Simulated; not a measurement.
# C8H8O5Ru: single points with varied inputs, part 2 of 2

Gaussian basis; the settings change from run to run.

## (7) wB97X-V/def2-TZVP

Options: multiplicity 3.

The input, in.yaml:

```yaml
crystal:
  periodic: [false, false, false]
  atoms:
    - {symbol: O, position_ang: [1.238297, -1.093732, -3.721736]}
    - {symbol: C, position_ang: [0.563853, -0.555164, -2.984699]}
    - {symbol: Ru, position_ang: [-0.576245, 0.356746, -1.709081]}
    - {symbol: C, position_ang: [-2.042040, -0.683159, -2.272547]}
    - {symbol: O, position_ang: [-2.966074, -1.175902, -2.739016]}
    - {symbol: C, position_ang: [-0.098190, 2.014102, -2.466952]}
    - {symbol: O, position_ang: [0.041532, 2.996629, -3.040603]}
    - {symbol: C, position_ang: [-1.719437, 1.268858, -0.458448]}
    - {symbol: O, position_ang: [-2.393415, 1.807300, 0.283908]}
    - {symbol: O, position_ang: [0.852608, -0.543048, 0.025612]}
    - {symbol: C, position_ang: [0.315236, -1.537786, 0.897167]}
    - {symbol: C, position_ang: [-0.206433, -0.768650, 2.105140]}
    - {symbol: C, position_ang: [0.651783, 0.512515, 2.117989]}
    - {symbol: C, position_ang: [1.540775, 0.366381, 0.884918]}
    - {symbol: H, position_ang: [-0.444380, -2.089033, 0.346493]}
    - {symbol: H, position_ang: [1.123796, -2.223372, 1.181372]}
    - {symbol: H, position_ang: [-1.262334, -0.525844, 1.980418]}
    - {symbol: H, position_ang: [-0.108073, -1.350060, 3.022336]}
    - {symbol: H, position_ang: [1.248524, 0.606321, 3.025817]}
    - {symbol: H, position_ang: [0.023837, 1.400831, 2.044733]}
    - {symbol: H, position_ang: [2.511811, -0.072597, 1.146070]}
    - {symbol: H, position_ang: [1.704550, 1.288666, 0.331100]}
basis:
  gaussian: {orbitals: def2-TZVP}
magnetization: {spin_polarized: true, initial_magnetization: 2}
hamiltonian: {xc: {name: wB97X-V}}
output: {forces: true}
```

The run is started by

```console
$ dft run in.yaml --threads 10 --pin off --events-out ev --progress --plain --max-ram 110592MiB --backend cuda --devices 0, --max-vram 75GiB
```

Standard output:

```text
Functional definition: wB97X-V
  name "wB97X-V"
  cite "Mardirossian & Head-Gordon, Phys. Chem. Chem. Phys. 16, 9904 (2014) doi:10.1039/C3CP54374A"
  cite "Becke, J. Chem. Phys. 107, 8554 (1997) doi:10.1063/1.475007"
  cite "Vydrov & Van Voorhis, J. Chem. Phys. 133, 244103 (2010) doi:10.1063/1.3521275"
  parameter omega = 0.3/bohr
  parameter cx = 0.167
  parameter cx1 = 0.603
  parameter cx2 = 1.194
  parameter css0 = 0.556
  parameter css1 = -0.257
  parameter cos0 = 1.219
  parameter cos1 = -1.850
  parameter b = 6.0
  parameter c = 0.01
  exchange = spin_sum(e_x_unif_sr(omega)*poly(b97_u_x, 1 - cx, cx1, cx2)) + cx*exact_x_sr(omega) + exact_x_lr(omega)
  correlation = spin_sum(e_c_pw_same_spin*poly(b97_u_same, css0, css1))
      + integral(e_c_pw_opposite_spin*poly(b97_u_opposite, cos0, cos1)) + vv10(b, c)
2912 factors; their error is unknown
691 factors; integrals over basis functions are off by at most 5.8e-6 eV
mean field evaluation 1: about -21233.3454 eV, gradient 5.5e1 eV
mean field evaluation 2: about -21230.0267 eV, gradient 6.8e1 eV
mean field evaluation 4: about -21244.3530 eV, gradient 7.6e0 eV
mean field evaluation 8: about -21244.5825 eV, gradient 2.8e-1 eV
mean field evaluation 16: about -21244.5827 eV, gradient 7.2e-3 eV
mean field evaluation 32: about -21244.5827 eV, gradient 3.9e-4 eV
mean field -21244.58266997 eV, -780.7240130261 hartree, gradient 1.6e-5 eV, S^2 2.016830; 6 other end points of the search recorded, 0 dependent functions left out
the calculation of the forces begins
reference -21244.58266730 eV, -780.7240129281 hartree; 57, 55 occupied and 434, 436 virtual orbitals, 2912 factors
Total energy: -21244.58266730 eV, -780.7240129281 hartree
Atom 0 at     1.238297    -1.093732    -3.721736 Å, force     0.254891    -0.268280    -1.215142 eV/Å
Atom 1 at     0.563853    -0.555164    -2.984699 Å, force     0.641374    -0.367386     1.511198 eV/Å
Atom 2 at    -0.576245     0.356746    -1.709081 Å, force    -0.094721     0.032598    -0.091298 eV/Å
Atom 3 at    -2.042040    -0.683159    -2.272547 Å, force    -1.405686     0.753432    -1.827263 eV/Å
Atom 4 at    -2.966074    -1.175902    -2.739016 Å, force     0.389589    -0.374605     0.621732 eV/Å
Atom 5 at    -0.098190     2.014102    -2.466952 Å, force    -1.278155     0.954215    -1.859925 eV/Å
Atom 6 at     0.041532     2.996629    -3.040603 Å, force     0.519786    -0.192991     0.612289 eV/Å
Atom 7 at    -1.719437     1.268858    -0.458448 Å, force     1.257016    -0.825659     0.930725 eV/Å
Atom 8 at    -2.393415     1.807300     0.283908 Å, force    -1.107024     0.810815     0.267004 eV/Å
Atom 9 at     0.852608    -0.543048     0.025612 Å, force     0.765939    -0.478729     0.782611 eV/Å
Atom 10 at     0.315236    -1.537786     0.897167 Å, force     0.185573    -0.056112    -0.010874 eV/Å
Atom 11 at    -0.206433    -0.768650     2.105140 Å, force    -0.108206     0.003436     0.157506 eV/Å
Atom 12 at     0.651783     0.512515     2.117989 Å, force    -0.042998     0.102921     0.150492 eV/Å
Atom 13 at     1.540775     0.366381     0.884918 Å, force     0.110000    -0.139630     0.002947 eV/Å
Atom 14 at    -0.444380    -2.089033     0.346493 Å, force    -0.108141    -0.080195    -0.059884 eV/Å
Atom 15 at     1.123796    -2.223372     1.181372 Å, force    -0.009029    -0.082283     0.010557 eV/Å
Atom 16 at    -1.262334    -0.525844     1.980418 Å, force    -0.060843     0.038584    -0.030153 eV/Å
Atom 17 at    -0.108073    -1.350060     3.022336 Å, force     0.018546    -0.039131     0.064685 eV/Å
Atom 18 at     1.248524     0.606321     3.025817 Å, force     0.043062    -0.005949     0.063935 eV/Å
Atom 19 at     0.023837     1.400831     2.044733 Å, force    -0.055266     0.045042    -0.032525 eV/Å
Atom 20 at     2.511811    -0.072597     1.146070 Å, force     0.069052     0.035121     0.007859 eV/Å
Atom 21 at     1.704550     1.288666     0.331100 Å, force     0.015240     0.134787    -0.056476 eV/Å
Dipole moment:     0.319927    -0.201760     0.701506 e Å
```

Run time: 12 s. Hardware: 1 × H100 with 10 threads of AMD EPYC 7R13, shared host; peak host memory 1.8 GiB.

Largest force 2.450 eV/Å, dipole 3.83 D, ⟨S²⟩ 2.017.

## (8) HSE06/STO-3G

Set apart from the defaults: D4 dispersion.

Changes to in.yaml since step 7:

```diff
@@ -26,5 +26,3 @@
 basis:
-  gaussian: {orbitals: def2-TZVP}
-magnetization: {spin_polarized: true, initial_magnetization: 2}
-hamiltonian: {xc: {name: wB97X-V}}
-output: {forces: true}
+  gaussian: {orbitals: STO-3G}
+hamiltonian: {xc: {name: HSE06}, dispersion: d4}
```

The run is started by

```console
$ dft run in.yaml --threads 10 --pin off --events-out ev --progress --plain --max-ram 110592MiB --backend cpu
```

Standard output:

```text
Functional definition: HSE06
  name "HSE06"
  cite "Heyd, Scuseria & Ernzerhof, J. Chem. Phys. 118, 8207 (2003) doi:10.1063/1.1564060"
  cite "Krukau, Vydrov, Izmaylov & Scuseria, J. Chem. Phys. 125, 224106 (2006) doi:10.1063/1.2404663"
  cite "Heyd & Scuseria, J. Chem. Phys. 120, 7274 (2004) doi:10.1063/1.1668634"
  cite "Ernzerhof & Perdew, J. Chem. Phys. 109, 3313 (1998) doi:10.1063/1.476928"
  cite "Perdew, Burke & Ernzerhof, Phys. Rev. Lett. 77, 3865 (1996) doi:10.1103/PhysRevLett.77.3865"
  parent pbe
  parameter a = 0.25
  parameter omega = 0.11/bohr
  # The whole range is PBE's own exchange, as in plane waves. The composition of these papers is wPBEh.
  exchange = pbe_x - a*pbe_x_sr(omega) + a*exact_x_sr(omega)
  correlation = pbe_c
1397 factors; integrals over basis functions are off by at most 5.0e-4 eV
154 factors; integrals over basis functions are off by at most 1.9e-7 eV
mean field evaluation 1: about -138111.9709 eV, gradient 2.3e1 eV
mean field evaluation 2: about -138104.7707 eV, gradient 5.9e1 eV
mean field evaluation 4: about -138113.4019 eV, gradient 9.4e0 eV
mean field evaluation 8: about -138113.6063 eV, gradient 7.6e-2 eV
mean field evaluation 16: about -138113.5973 eV, gradient 9.7e-4 eV
mean field -138113.59733029 eV, -5075.5810851295 hartree, gradient 5.8e-5 eV, S^2 0.000000; 0 other end points of the search recorded, 0 dependent functions left out
reference -138113.59736147 eV, -5075.5810862753 hartree; 70, 70 occupied and 30, 30 virtual orbitals, 1397 factors
Total energy: -138114.22935583 eV, -5075.6043116397 hartree
```

Wall time 1.6 s (10 threads of AMD EPYC 7R13, shared host); peak memory 0.49 GiB.

## (9) BHLYP/STO-3G

Set apart from the defaults: charge +1, multiplicity 2.

Changes to in.yaml since step 8:

```diff
@@ -27,2 +27,5 @@
   gaussian: {orbitals: STO-3G}
-hamiltonian: {xc: {name: HSE06}, dispersion: d4}
+total_charge: 1
+magnetization: {spin_polarized: true, initial_magnetization: 1}
+hamiltonian: {xc: {name: BHLYP}}
+output: {forces: true}
```

Launched as before.

Standard output:

```text
Functional definition: BHLYP
  name "BHLYP"
  cite "Becke, J. Chem. Phys. 98, 1372 (1993) doi:10.1063/1.464304"
  cite "Becke, Phys. Rev. A 38, 3098 (1988) doi:10.1103/PhysRevA.38.3098"
  cite "Lee, Yang & Parr, Phys. Rev. B 37, 785 (1988) doi:10.1103/PhysRevB.37.785"
  parameter a = 0.5
  exchange = (1 - a)*b88_x + a*exact_x
  correlation = lyp_c
1396 factors; integrals over basis functions are off by at most 5.0e-4 eV
mean field evaluation 1: about -138123.8459 eV, gradient 2.7e1 eV
mean field evaluation 2: about -138120.5381 eV, gradient 3.9e1 eV
mean field evaluation 4: about -138128.1290 eV, gradient 6.3e0 eV
mean field evaluation 8: about -138128.5482 eV, gradient 1.5e-1 eV
mean field evaluation 16: about -138128.5489 eV, gradient 6.0e-3 eV
mean field evaluation 32: about -138128.5829 eV, gradient 5.5e-6 eV
mean field -138128.58293627 eV, -5076.1317959918 hartree, gradient 5.5e-6 eV, S^2 0.769906; 6 other end points of the search recorded, 0 dependent functions left out
the calculation of the forces begins
reference -138128.58311648 eV, -5076.1318026143 hartree; 70, 69 occupied and 30, 31 virtual orbitals, 1396 factors
Total energy: -138128.58311648 eV, -5076.1318026143 hartree
Atom 0 at     1.238297    -1.093732    -3.721736 Å, force     3.360400    -2.689250    -3.701982 eV/Å
Atom 1 at     0.563853    -0.555164    -2.984699 Å, force    -3.726025     2.731272     4.291184 eV/Å
Atom 2 at    -0.576245     0.356746    -1.709081 Å, force     0.051922     0.311944    -0.234236 eV/Å
Atom 3 at    -2.042040    -0.683159    -2.272547 Å, force     5.208659     2.825090     2.630054 eV/Å
Atom 4 at    -2.966074    -1.175902    -2.739016 Å, force    -3.814622    -1.989825    -1.971349 eV/Å
Atom 5 at    -0.098190     2.014102    -2.466952 Å, force    -1.034472    -5.216101     2.803188 eV/Å
Atom 6 at     0.041532     2.996629    -3.040603 Å, force     0.657843     4.105510    -2.337694 eV/Å
Atom 7 at    -1.719437     1.268858    -0.458448 Å, force     3.732905    -3.207989    -3.797996 eV/Å
Atom 8 at    -2.393415     1.807300     0.283908 Å, force    -3.250383     2.581079     3.496344 eV/Å
Atom 9 at     0.852608    -0.543048     0.025612 Å, force    -1.332030     0.660526    -3.622950 eV/Å
Atom 10 at     0.315236    -1.537786     0.897167 Å, force    -0.267789    -1.467349     0.341053 eV/Å
Atom 11 at    -0.206433    -0.768650     2.105140 Å, force    -0.723174    -0.028377     0.847666 eV/Å
Atom 12 at     0.651783     0.512515     2.117989 Å, force    -0.218477     0.647316     0.858689 eV/Å
Atom 13 at     1.540775     0.366381     0.884918 Å, force     1.108106     0.866997     0.302128 eV/Å
Atom 14 at    -0.444380    -2.089033     0.346493 Å, force    -0.284754    -0.292844    -0.079497 eV/Å
Atom 15 at     1.123796    -2.223372     1.181372 Å, force     0.148544    -0.185994     0.088116 eV/Å
Atom 16 at    -1.262334    -0.525844     1.980418 Å, force    -0.084643     0.005191     0.012372 eV/Å
Atom 17 at    -0.108073    -1.350060     3.022336 Å, force     0.065068    -0.032750     0.046776 eV/Å
Atom 18 at     1.248524     0.606321     3.025817 Å, force     0.055558    -0.047507     0.042096 eV/Å
Atom 19 at     0.023837     1.400831     2.044733 Å, force    -0.035855     0.081413     0.003273 eV/Å
Atom 20 at     2.511811    -0.072597     1.146070 Å, force     0.241901    -0.059908     0.071906 eV/Å
Atom 21 at     1.704550     1.288666     0.331100 Å, force     0.141317     0.401557    -0.089140 eV/Å
Dipole moment:     0.282750     0.001006     0.292275 e Å
```

Wall time 13 s (10 threads of AMD EPYC 7R13, shared host); peak memory 0.8 GiB.

Largest force 6.483 eV/Å, ⟨S²⟩ 0.770.

## (10) BLYP/def2-TZVP

Options: multiplicity 3.

Changes to in.yaml since step 9:

```diff
@@ -26,6 +26,5 @@
 basis:
-  gaussian: {orbitals: STO-3G}
-total_charge: 1
-magnetization: {spin_polarized: true, initial_magnetization: 1}
-hamiltonian: {xc: {name: BHLYP}}
+  gaussian: {orbitals: def2-TZVP}
+magnetization: {spin_polarized: true, initial_magnetization: 2}
+hamiltonian: {xc: {name: BLYP}}
 output: {forces: true}
```

The run is started by

```console
$ dft run in.yaml --threads 10 --pin off --events-out ev --progress --plain --max-ram 110592MiB --backend cuda --devices 0, --max-vram 75GiB
```

Standard output:

```text
Functional definition: BLYP
  name "BLYP"
  cite "Becke, Phys. Rev. A 38, 3098 (1988) doi:10.1103/PhysRevA.38.3098"
  cite "Lee, Yang & Parr, Phys. Rev. B 37, 785 (1988) doi:10.1103/PhysRevB.37.785"
  parameter beta = 0.0042
  parameter a = 0.04918
  parameter b = 0.132
  parameter c = 0.2533
  parameter d = 0.349
  exchange = b88_x(beta = beta)
  correlation = lyp_c(a = a, b = b, c = c, d = d)
2901 factors; their error is unknown
mean field evaluation 1: about -21222.3174 eV, gradient 7.9e1 eV
mean field evaluation 2: about -21148.2179 eV, gradient 1.5e2 eV
mean field evaluation 4: about -21239.4668 eV, gradient 4.6e1 eV
mean field evaluation 8: about -21247.0832 eV, gradient 1.7e0 eV
mean field evaluation 16: about -21247.0299 eV, gradient 7.7e-2 eV
mean field evaluation 32: about -21247.0299 eV, gradient 5.2e-5 eV
mean field evaluation 64: about -21247.0090 eV, gradient 1.8e0 eV
mean field evaluation 96: about -21246.9966 eV, gradient 6.2e-1 eV
mean field -21247.02990190 eV, -780.8139471406 hartree, gradient 1.1e-5 eV, S^2 2.003189; 6 other end points of the search recorded, 0 dependent functions left out
the calculation of the forces begins
reference -21247.03045620 eV, -780.8139675110 hartree; 57, 55 occupied and 434, 436 virtual orbitals, 2901 factors
Total energy: -21247.03045620 eV, -780.8139675110 hartree
Atom 0 at     1.238297    -1.093732    -3.721736 Å, force     1.443446    -1.208902    -2.414268 eV/Å
Atom 1 at     0.563853    -0.555164    -2.984699 Å, force    -0.283516     0.351982     2.337685 eV/Å
Atom 2 at    -0.576245     0.356746    -1.709081 Å, force     0.005951    -0.035590    -0.016379 eV/Å
Atom 3 at    -2.042040    -0.683159    -2.272547 Å, force     0.118945     1.510608    -1.033104 eV/Å
Atom 4 at    -2.966074    -1.175902    -2.739016 Å, force    -1.236121    -1.211076    -0.218423 eV/Å
Atom 5 at    -0.098190     2.014102    -2.466952 Å, force    -1.455410    -0.615956    -0.922931 eV/Å
Atom 6 at     0.041532     2.996629    -3.040603 Å, force     0.737568     1.519113    -0.405003 eV/Å
Atom 7 at    -1.719437     1.268858    -0.458448 Å, force     1.904779    -1.363810    -0.056695 eV/Å
Atom 8 at    -2.393415     1.807300     0.283908 Å, force    -2.135992     1.640619     1.492122 eV/Å
Atom 9 at     0.852608    -0.543048     0.025612 Å, force     0.695229    -0.446320    -0.138436 eV/Å
Atom 10 at     0.315236    -1.537786     0.897167 Å, force    -0.053249    -0.611453     0.225397 eV/Å
Atom 11 at    -0.206433    -0.768650     2.105140 Å, force    -0.307535    -0.117170     0.351187 eV/Å
Atom 12 at     0.651783     0.512515     2.117989 Å, force    -0.005596     0.330620     0.353217 eV/Å
Atom 13 at     1.540775     0.366381     0.884918 Å, force     0.502685     0.309720     0.230530 eV/Å
Atom 14 at    -0.444380    -2.089033     0.346493 Å, force    -0.171015    -0.161452    -0.119580 eV/Å
Atom 15 at     1.123796    -2.223372     1.181372 Å, force     0.092238    -0.208727     0.046901 eV/Å
Atom 16 at    -1.262334    -0.525844     1.980418 Å, force    -0.170029     0.039040    -0.004916 eV/Å
Atom 17 at    -0.108073    -1.350060     3.022336 Å, force     0.015211    -0.111271     0.189839 eV/Å
Atom 18 at     1.248524     0.606321     3.025817 Å, force     0.110155     0.020477     0.188078 eV/Å
Atom 19 at     0.023837     1.400831     2.044733 Å, force    -0.098362     0.144636    -0.002199 eV/Å
Atom 20 at     2.511811    -0.072597     1.146070 Å, force     0.228266    -0.003553     0.037484 eV/Å
Atom 21 at     1.704550     1.288666     0.331100 Å, force     0.062352     0.228464    -0.120504 eV/Å
Dipole moment:     0.320348    -0.196842     0.719355 e Å
```

It took 7.5 s on 1 × H100 with 10 threads of AMD EPYC 7R13, shared host; peak host memory 1.5 GiB.

Largest force 3.079 eV/Å, dipole 3.90 D, ⟨S²⟩ 2.003.

## (11) All runs side by side

| level | charge | multiplicity | geometry | functions | energy (eV) | time |
| --- | --- | --- | --- | --- | --- | --- |
| r2SCAN0/def2-TZVPP | 0 | 1 | relaxed | 571 | -21241.079 | 3.1 s |
| PBE0/def2-SVP | 0 | 1 | relaxed | 253 | -21211.336 | 7 s |
| revPBE/x2c-TZVPPall | 0 | 1 | relaxed | 594 | -141955.244 | 3.6 s |
| BLYP/x2c-TZVPPall | 0 | 1 | relaxed | 594 | -141962.991 | 2.8 s |
| revPBE0/def2-SVP | 0 | 1 | relaxed | 253 | -21223.114 | 4.1 s |
| wB97X-V/def2-TZVP | 0 | 3 | relaxed | 491 | -21244.583 | 12 s |
| HSE06/STO-3G | 0 | 1 | relaxed | 100 | -138114.229 | 1.6 s |
| BHLYP/STO-3G | 1 | 2 | relaxed | 100 | -138128.583 | 13 s |
| BLYP/def2-TZVP | 0 | 3 | relaxed | 491 | -21247.030 | 7.5 s |

## (12) Summary of results

The summary covers parts 1 to 2.

```
                                         quantity                value
                                             runs                    9
                                         quickest  HSE06/STO-3G, 1.6 s
                                          slowest   BHLYP/STO-3G, 13 s
spread of total energies, same state and geometry          120751.7 eV
                  dipole, same state and geometry       5.35 to 5.60 D
```

BHLYP/STO-3G took 8 times as long as HSE06/STO-3G. The jobs differ in tasks and options as well as level. The totals spread over 120752 eV; they can't be compared across methods or bases. Some of these runs are scalar-relativistic and others not, which shifts the totals of all-electron atoms past neon by eV; core potentials, where a basis has them, take the core out of the total altogether. At the PBE0-D4/def2-TZVP geometry and in the same state, runs without warnings or point charges leave forces up to 2.24 eV/Å (revPBE/x2c-TZVPPall). At that geometry and state the dipole changes by 5 % between the lowest and highest value.
